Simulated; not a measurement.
# SnF2: a trial structure relaxed, part 3 of 3

Aim: relax SnF2 from this start, structure listed in a database for this formula (C2/c, No. 15), and see where it ends.

DFT PBE, scalar-relativistic, plane waves, PAW. The steps go on from the part before.

**4. A run with other settings**

input.yaml reads:

```yaml
crystal:
  lattice:
    - [6.7522860597, -2.6167773689, 0.0112468964]
    - [6.7522860597, 2.6167773689, 0.0112468964]
    - [-4.5669670264, 0.0, 13.5273930663]
  atoms:
    - { symbol: Sn, position: [0.6202422091, 0.6229735087, 0.685244803] }
    - { symbol: Sn, position: [0.3770264913, 0.3797577909, 0.814755197] }
    - { symbol: Sn, position: [0.3797577909, 0.3770264913, 0.314755197] }
    - { symbol: Sn, position: [0.6229735087, 0.6202422091, 0.185244803] }
    - { symbol: Sn, position: [0.8383920018, 0.9078001965, 0.5588090422] }
    - { symbol: Sn, position: [0.0921998035, 0.1616079982, 0.9411909578] }
    - { symbol: Sn, position: [0.1616079982, 0.0921998035, 0.4411909578] }
    - { symbol: Sn, position: [0.9078001965, 0.8383920018, 0.0588090422] }
    - { symbol: F, position: [0.8016098509, 0.129181929, 0.9130859798] }
    - { symbol: F, position: [0.870818071, 0.1983901491, 0.5869140202] }
    - { symbol: F, position: [0.1983901491, 0.870818071, 0.0869140202] }
    - { symbol: F, position: [0.129181929, 0.8016098509, 0.4130859798] }
    - { symbol: F, position: [0.5262237638, 0.8209841832, 0.537148572] }
    - { symbol: F, position: [0.1790158168, 0.4737762362, 0.962851428] }
    - { symbol: F, position: [0.4737762362, 0.1790158168, 0.462851428] }
    - { symbol: F, position: [0.8209841832, 0.5262237638, 0.037148572] }
    - { symbol: F, position: [0.0199053162, 0.4790381315, 0.3029980207] }
    - { symbol: F, position: [0.5209618685, 0.9800946838, 0.1970019793] }
    - { symbol: F, position: [0.9800946838, 0.5209618685, 0.6970019793] }
    - { symbol: F, position: [0.4790381315, 0.0199053162, 0.8029980207] }
    - { symbol: F, position: [0.1761596296, 0.5935895214, 0.1791200088] }
    - { symbol: F, position: [0.4064104786, 0.8238403704, 0.3208799912] }
    - { symbol: F, position: [0.8238403704, 0.4064104786, 0.8208799912] }
    - { symbol: F, position: [0.5935895214, 0.1761596296, 0.6791200088] }
basis:
  ecutwfc: 420
kpoints:
  mp_grid: { grid: [6, 6, 2] }
hamiltonian:
  xc: pbe
scf:
  max_iter: 60
output:
  forces: true
  eigenvalues: true
  stress: true
```

Command:

```sh
$ dft run input.yaml --threads 4 --pin off --max-ram 10240MiB --backend cpu --events-out ev --progress --plain --runs-dir out
```

Output:

```text
Error: YAML parse error: `scf.occupations.method` is required: fixed only where the cell keeps a band gap throughout the run, explicit beside scf.occupations.values (under evaluate: without them), else a smearing such as fermi_dirac (scf.occupations.width is optional; its entry in the input reference gives the default)
```

Run time: 0.02 s. Hardware: 4 threads of Intel Xeon 6975P-C (Granite Rapids), shared host; peak memory 0.027 GiB.

**5. Why it ended so**

The program refused the input before any cycle. It says: «`scf.occupations.method` is required: fixed only where the cell keeps a band gap throughout the run, explicit beside scf.occupations.values (under evaluate: without them) ...»

Look at the input: scf.occupations.method is missing; scf.occupations.width is missing. A required setting is missing, and the program won't guess it.

The cure: set scf.occupations.method to gaussian and scf.occupations.width to 0.02.

**6. Relaxation repeated from the new cell**

input.yaml reads:

```yaml
crystal:
  lattice:
    - [6.7522860597, -2.6167773689, 0.0112468964]
    - [6.7522860597, 2.6167773689, 0.0112468964]
    - [-4.5669670264, 0.0, 13.5273930663]
  atoms:
    - { symbol: Sn, position: [0.6202422091, 0.6229735087, 0.685244803] }
    - { symbol: Sn, position: [0.3770264913, 0.3797577909, 0.814755197] }
    - { symbol: Sn, position: [0.3797577909, 0.3770264913, 0.314755197] }
    - { symbol: Sn, position: [0.6229735087, 0.6202422091, 0.185244803] }
    - { symbol: Sn, position: [0.8383920018, 0.9078001965, 0.5588090422] }
    - { symbol: Sn, position: [0.0921998035, 0.1616079982, 0.9411909578] }
    - { symbol: Sn, position: [0.1616079982, 0.0921998035, 0.4411909578] }
    - { symbol: Sn, position: [0.9078001965, 0.8383920018, 0.0588090422] }
    - { symbol: F, position: [0.8016098509, 0.129181929, 0.9130859798] }
    - { symbol: F, position: [0.870818071, 0.1983901491, 0.5869140202] }
    - { symbol: F, position: [0.1983901491, 0.870818071, 0.0869140202] }
    - { symbol: F, position: [0.129181929, 0.8016098509, 0.4130859798] }
    - { symbol: F, position: [0.5262237638, 0.8209841832, 0.537148572] }
    - { symbol: F, position: [0.1790158168, 0.4737762362, 0.962851428] }
    - { symbol: F, position: [0.4737762362, 0.1790158168, 0.462851428] }
    - { symbol: F, position: [0.8209841832, 0.5262237638, 0.037148572] }
    - { symbol: F, position: [0.0199053162, 0.4790381315, 0.3029980207] }
    - { symbol: F, position: [0.5209618685, 0.9800946838, 0.1970019793] }
    - { symbol: F, position: [0.9800946838, 0.5209618685, 0.6970019793] }
    - { symbol: F, position: [0.4790381315, 0.0199053162, 0.8029980207] }
    - { symbol: F, position: [0.1761596296, 0.5935895214, 0.1791200088] }
    - { symbol: F, position: [0.4064104786, 0.8238403704, 0.3208799912] }
    - { symbol: F, position: [0.8238403704, 0.4064104786, 0.8208799912] }
    - { symbol: F, position: [0.5935895214, 0.1761596296, 0.6791200088] }
basis:
  ecutwfc: 420
kpoints:
  mp_grid: { grid: [6, 6, 2] }
hamiltonian:
  xc: pbe
scf:
  occupations: { method: gaussian, width: 0.02 }
output:
  forces: true
  stress: true
  eigenvalues: true
relax:
  adjacent_minimum: "off"
  f_tol: 0.01
  max_steps: 80
  cell: { stress_tol: 0.05 }
```

Command:

```sh
$ dft run input.yaml --threads 4 --pin off --max-ram 10240MiB --backend cpu --events-out ev --progress --plain --runs-dir out
```

Output, shortened:

```text
Warning: RAYON_NUM_THREADS=4 ignored (pool sized by the plan → 4); use --threads N
[...]
[... 4 set-up lines as earlier in the session ...]
[...]
Crystal: 24 atoms, lattice volume = 478.306 Å³
[...]
    - { symbol: F, position: [0.9800946838000001, 0.5209618685, 0.6970019792999999] }
    - { symbol: F, position: [0.47903813149999996, 0.019905316199999967, 0.8029980206999999] }
    - { symbol: F, position: [0.17615962959999998, 0.5935895214000001, 0.17912000879999998] }
    - { symbol: F, position: [0.4064104785999999, 0.8238403704, 0.32087999119999994] }
    - { symbol: F, position: [0.8238403703999999, 0.4064104785999999, 0.8208799912] }
    - { symbol: F, position: [0.5935895214, 0.1761596296, 0.6791200088] }
```

Wall time 32 s (4 threads of Intel Xeon 6975P-C (Granite Rapids), shared host); peak memory 2.3 GiB.

Step by step:

| step | energy from step 1 (eV/cell) | largest force component (eV/Å) | pressure (GPa) | volume (Å³) |
| --- | --- | --- | --- | --- |
| 1 | 0.0000 | 0.0025 | 0.01 | 478.31 |
| 2 | 0.0000 | 0.0025 | 0.01 | 478.31 |

Step 1 is the start. Step 2 repeats the geometry before it on a plane-wave basis chosen anew for that cell, so its energy need not be comparable with the rows above.

|  | before | after | change |
| --- | --- | --- | --- |
| a (Å) | 7.242 | 7.242 | 0.0 % |
| b (Å) | 7.242 | 7.242 | 0.0 % |
| c (Å) | 14.278 | 14.278 | 0.0 % |
| volume (Å³/atom) | 19.93 | 19.93 | 0.0 % |
| shortest distance (Å) | 2.082 | 2.082 | 0.0 % |
| space group (0.01 Å) | C2/c | C2/c | same |

Forces and stress were held to the start's 4 operations: a distortion of lower symmetry was not tested.

**7. Results**

This closing draws on all 3 parts. Changes of volume or cell count from the first structure of part 1.

Formation energies count from the elements, computed with the same settings in runs not shown here.

| quantity | value |
| --- | --- |
| cell (conventional) | a = 13.505 Å, b = 5.234 Å, c = 14.278 Å, α = 90.00°, β = 108.56°, γ = 90.00° |
| space group | C2/c (No. 15) |
| volume | 19.93 Å³/atom |
| gap on the mesh | 3.31 eV |
| formation energy from the elements | -2.264 eV/atom |

**Reading.** The space group stayed C2/c, and from the first guess the volume went from 17.28 to 19.93 Å³/atom. With -2.26 eV/atom it lies under the elements, which doesn't yet make it stable against other compounds of them.

The gaps are Kohn-Sham values of a semilocal functional, not quasiparticle or optical gaps. Such gaps usually fall short of the measured ones.
